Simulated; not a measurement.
# CsHf3Cd: from a guess to a relaxed structure, part 2 of 2

Where does this trial cell of CsHf3Cd go when cell and atoms are let free?

DFT PBE, scalar-relativistic, plane waves, PAW. The steps go on from the part before.

### 4 Full relaxation

The end of the coarse run is made exact in the group found at a tolerance of 0.06 Å and reduced to its primitive cell.

The input, input.yaml:

```yaml
crystal:
  lattice:
    - [5.4144598827, 0.0, 0.0]
    - [0.0, 5.4144598827, 0.0]
    - [0.0, 0.0, 5.4144598827]
  atoms:
    - { symbol: Cs, position: [0.0, 0.0, 0.0] }
    - { symbol: Hf, position: [0.5, 0.5, 0.0] }
    - { symbol: Hf, position: [0.5, 0.0, 0.5] }
    - { symbol: Hf, position: [0.0, 0.5, 0.5] }
    - { symbol: Cd, position: [0.5, 0.5, 0.5] }
basis:
  ecutwfc: 420
kpoints:
  mp_grid: { grid: [8, 8, 8] }
hamiltonian:
  xc: pbe
scf:
  occupations: { method: gaussian, width: 0.1 }
output:
  forces: true
  stress: true
  eigenvalues: true
relax:
  adjacent_minimum: "off"
  f_tol: 0.01
  max_steps: 80
  cell: { stress_tol: 0.05 }
```

Started as:

```bash
$ dft run input.yaml --threads 1 --pin off --max-ram 2560MiB --backend cpu --events-out ev --progress --plain --runs-dir out
```

Output, shortened:

```text
Warning: RAYON_NUM_THREADS=1 ignored (pool sized by the plan → 1); use --threads N
[...]
Pseudopotentials: kind: paw
Pseudopotential: Cs, paw, valence charge 9, recommended cutoff 420 eV (normal), Cs.paw
Pseudopotential: Hf, paw, valence charge 26, recommended cutoff 420 eV (normal), Hf.paw
Pseudopotential: Cd, paw, valence charge 20, recommended cutoff 420 eV (normal), Cd.paw
Functional definition: PBE
[...]
Crystal: 5 atoms, lattice volume = 158.732 Å³
Basis set: ecut = 420 eV, 3071 PW (Γ), exchange–correlation on 80×80×80 points (8 copies of the dense FFT grid, shifted against one another)
Bands: 65, of which v1, the nominal top of the filled ones, is band 54 counted from 1 (53 counted from 0)
Symmetry: 48 space group operations
Space group: Pm-3m (ITA 221), of the structure as read, at distance tolerance 5.4e-5 Å
k-points: 35 of 512
[...]
--- Stress (GPa, compression-positive) ---
       -0.048119      -0.000000      -0.000000
       -0.000000      -0.048119      -0.000000
       -0.000000      -0.000000      -0.048119
  P = ⅓ Tr σ = -0.0481 GPa (-0.481 kbar)
--- Band table (eV; the first three rows and the last of 35) ---
[...]
--- Relaxed structure (2 steps of the walk, 2 accepted, 1 SCFs on fresh bases) ---
  F+E_penalty+E_count = -61081.77635608 eV   max|allowed force component| = 2.309e-29 eV/Å   (the final SCF, on the basis selected at the relaxed cell)
  cell:  # Å, volume = 159.8691 Å³
    - [5.4273543434195135, -3.209883240645393e-35, 3.209883240645393e-35]
    - [-6.419766481290786e-35, 5.4273543434195135, 0.0]
    - [-6.419766481290786e-35, 0.0, 5.4273543434195135]
  atoms:
    - { symbol: Cs, position: [-3.668168752150641e-36, -9.263052404420809e-39, -1.2041968125747054e-37] }
    - { symbol: Hf, position: [0.5, 0.5, 6.484136683094526e-38] }
    - { symbol: Hf, position: [0.5, -1.482088384707324e-37, 0.5] }
    - { symbol: Hf, position: [1.5191405943250158e-36, 0.5, 0.5] }
    - { symbol: Cd, position: [0.5, 0.5, 0.5] }
```

It took 33 s on 1 thread of Intel Xeon 6975P-C (Granite Rapids), shared host; peak memory 0.68 GiB.

The steps of the relaxation:

| step | energy from step 1 (eV/cell) | largest force component (eV/Å) | pressure (GPa) | volume (Å³) |
| --- | --- | --- | --- | --- |
| 1 | 0.0000 | 0.0000 | 0.29 | 158.73 |
| 2 | -0.0007 | 0.0000 | -0.05 | 159.87 |
| 3 | -0.0009 | 0.0000 | -0.05 | 159.87 |

Step 1 is the start. Step 3 repeats the geometry before it on a plane-wave basis chosen anew for that cell, so its energy need not be comparable with the rows above.

|  | before | after | change |
| --- | --- | --- | --- |
| a (Å) | 5.414 | 5.427 | +0.2 % |
| b (Å) | 5.414 | 5.427 | +0.2 % |
| c (Å) | 5.414 | 5.427 | +0.2 % |
| volume (Å³/atom) | 31.75 | 31.97 | +0.7 % |
| shortest distance (Å) | 2.707 | 2.714 | +0.2 % |
| space group (0.01 Å) | Pm-3m | Pm-3m | same |

Forces and stress were held to the start's 48 operations: a distortion of lower symmetry was not tested.

### 5 Changing settings: occupations.method methfessel_paxton, occupations.width 0.3, mixing.algorithm broyden, mixing.beta 0.3, mixing.ndim 16

Changes to input.yaml since step 4:

```diff
@@ -18,7 +18,8 @@
 scf:
-  occupations: { method: gaussian, width: 0.1 }
+  occupations: { method: methfessel_paxton, width: 0.3 }
+  mixing: { algorithm: broyden, beta: 0.3, ndim: 16 }
 output:
   forces: true
+  eigenvalues: true
   stress: true
-  eigenvalues: true
 relax:
```

Started as:

```bash
$ dft run input.yaml --threads 1 --pin off --max-ram 2560MiB --backend cpu --events-out ev --progress --plain --runs-dir out
```

Output, shortened:

```text
Warning: RAYON_NUM_THREADS=1 ignored (pool sized by the plan → 1); use --threads N
[...]
[... 5 set-up lines as earlier in the session ...]
[...]
Crystal: 5 atoms, lattice volume = 158.732 Å³
Basis set: ecut = 420 eV, 3071 PW (Γ), exchange–correlation on 80×80×80 points (8 copies of the dense FFT grid, shifted against one another)
Bands: 65, of which v1, the nominal top of the filled ones, is band 54 counted from 1 (53 counted from 0)
[... 2 set-up lines as earlier in the session ...]
k-points: 35 of 512
[...]
--- Stress (GPa, compression-positive) ---
       -0.041864       0.000000       0.000000
        0.000000      -0.041864       0.000000
        0.000000       0.000000      -0.041864
  P = ⅓ Tr σ = -0.0419 GPa (-0.419 kbar)
--- Band table (eV; the first three rows and the last of 35) ---
[...]
--- Relaxed structure (2 steps of the walk, 2 accepted, 1 SCFs on fresh bases) ---
  F+E_penalty+E_count = -61081.73967097 eV   max|allowed force component| = 1.762e-29 eV/Å   (the final SCF, on the basis selected at the relaxed cell)
  cell:  # Å, volume = 159.8071 Å³
    - [5.426652286474993, 3.3603465175506457e-35, 1.6049416203226964e-34]
    - [3.3603465175506457e-35, 5.426652286474993, 0.0]
    - [1.6049416203226964e-34, 0.0, 5.426652286474993]
  atoms:
    - { symbol: Cs, position: [-2.0008193193548954e-36, -6.484136683094568e-38, -1.2505120745968097e-37] }
    - { symbol: Hf, position: [0.5, 0.5, 6.020984062873445e-38] }
    - { symbol: Hf, position: [0.5, -1.5747189087515468e-37, 0.5] }
    - { symbol: Hf, position: [9.63357450059762e-37, 0.5, 0.5] }
    - { symbol: Cd, position: [0.5, 0.5, 0.5] }
```

Run time: 36 s. Hardware: 1 thread of Intel Xeon 6975P-C (Granite Rapids), shared host; peak memory 0.67 GiB.

```csv
run,ending,energy change,pressure (GPa),gap (eV),force (eV/Å),cycles,time
step 4,converged,0,0.0,0.00,0.00,-,33 s
variant,converged,+3.0 meV/atom (σ→0),0.0,0.00,0.00,26,36 s
```

Changing the smearing and mixing moves the energy by +3.0 meV/atom (σ→0 values), and the final volume goes from 159.87 to 159.81 Å³. Mixing only sets the path, so the shift comes from the other change. The variant is not converged in its settings.

### 6 Outcome

What follows sums up all 2 parts. Changes of volume or cell count from the first structure of part 1.

```
                              quantity                                                                      value
symmetry at the end (tolerance 0.05 Å)                                                space group Pm-3m (No. 221)
                     conventional cell  a = 5.427 Å, b = 5.427 Å, c = 5.427 Å, α = 90.00°, β = 90.00°, γ = 90.00°
                                volume                                                              31.97 Å³/atom
              energy over the elements                                                              +1.51 eV/atom
                       gap on the mesh                                                               none (metal)
```

**Reading.** The space group Pm-3m (No. 221) is kept, and the volume per atom grows by 16.2 % from the first guess. With a positive formation energy it can't be a ground state. No finished test with a distortion of lower symmetry is shown, so the end may be a saddle point. The runs treat Hf without spin-orbit coupling.
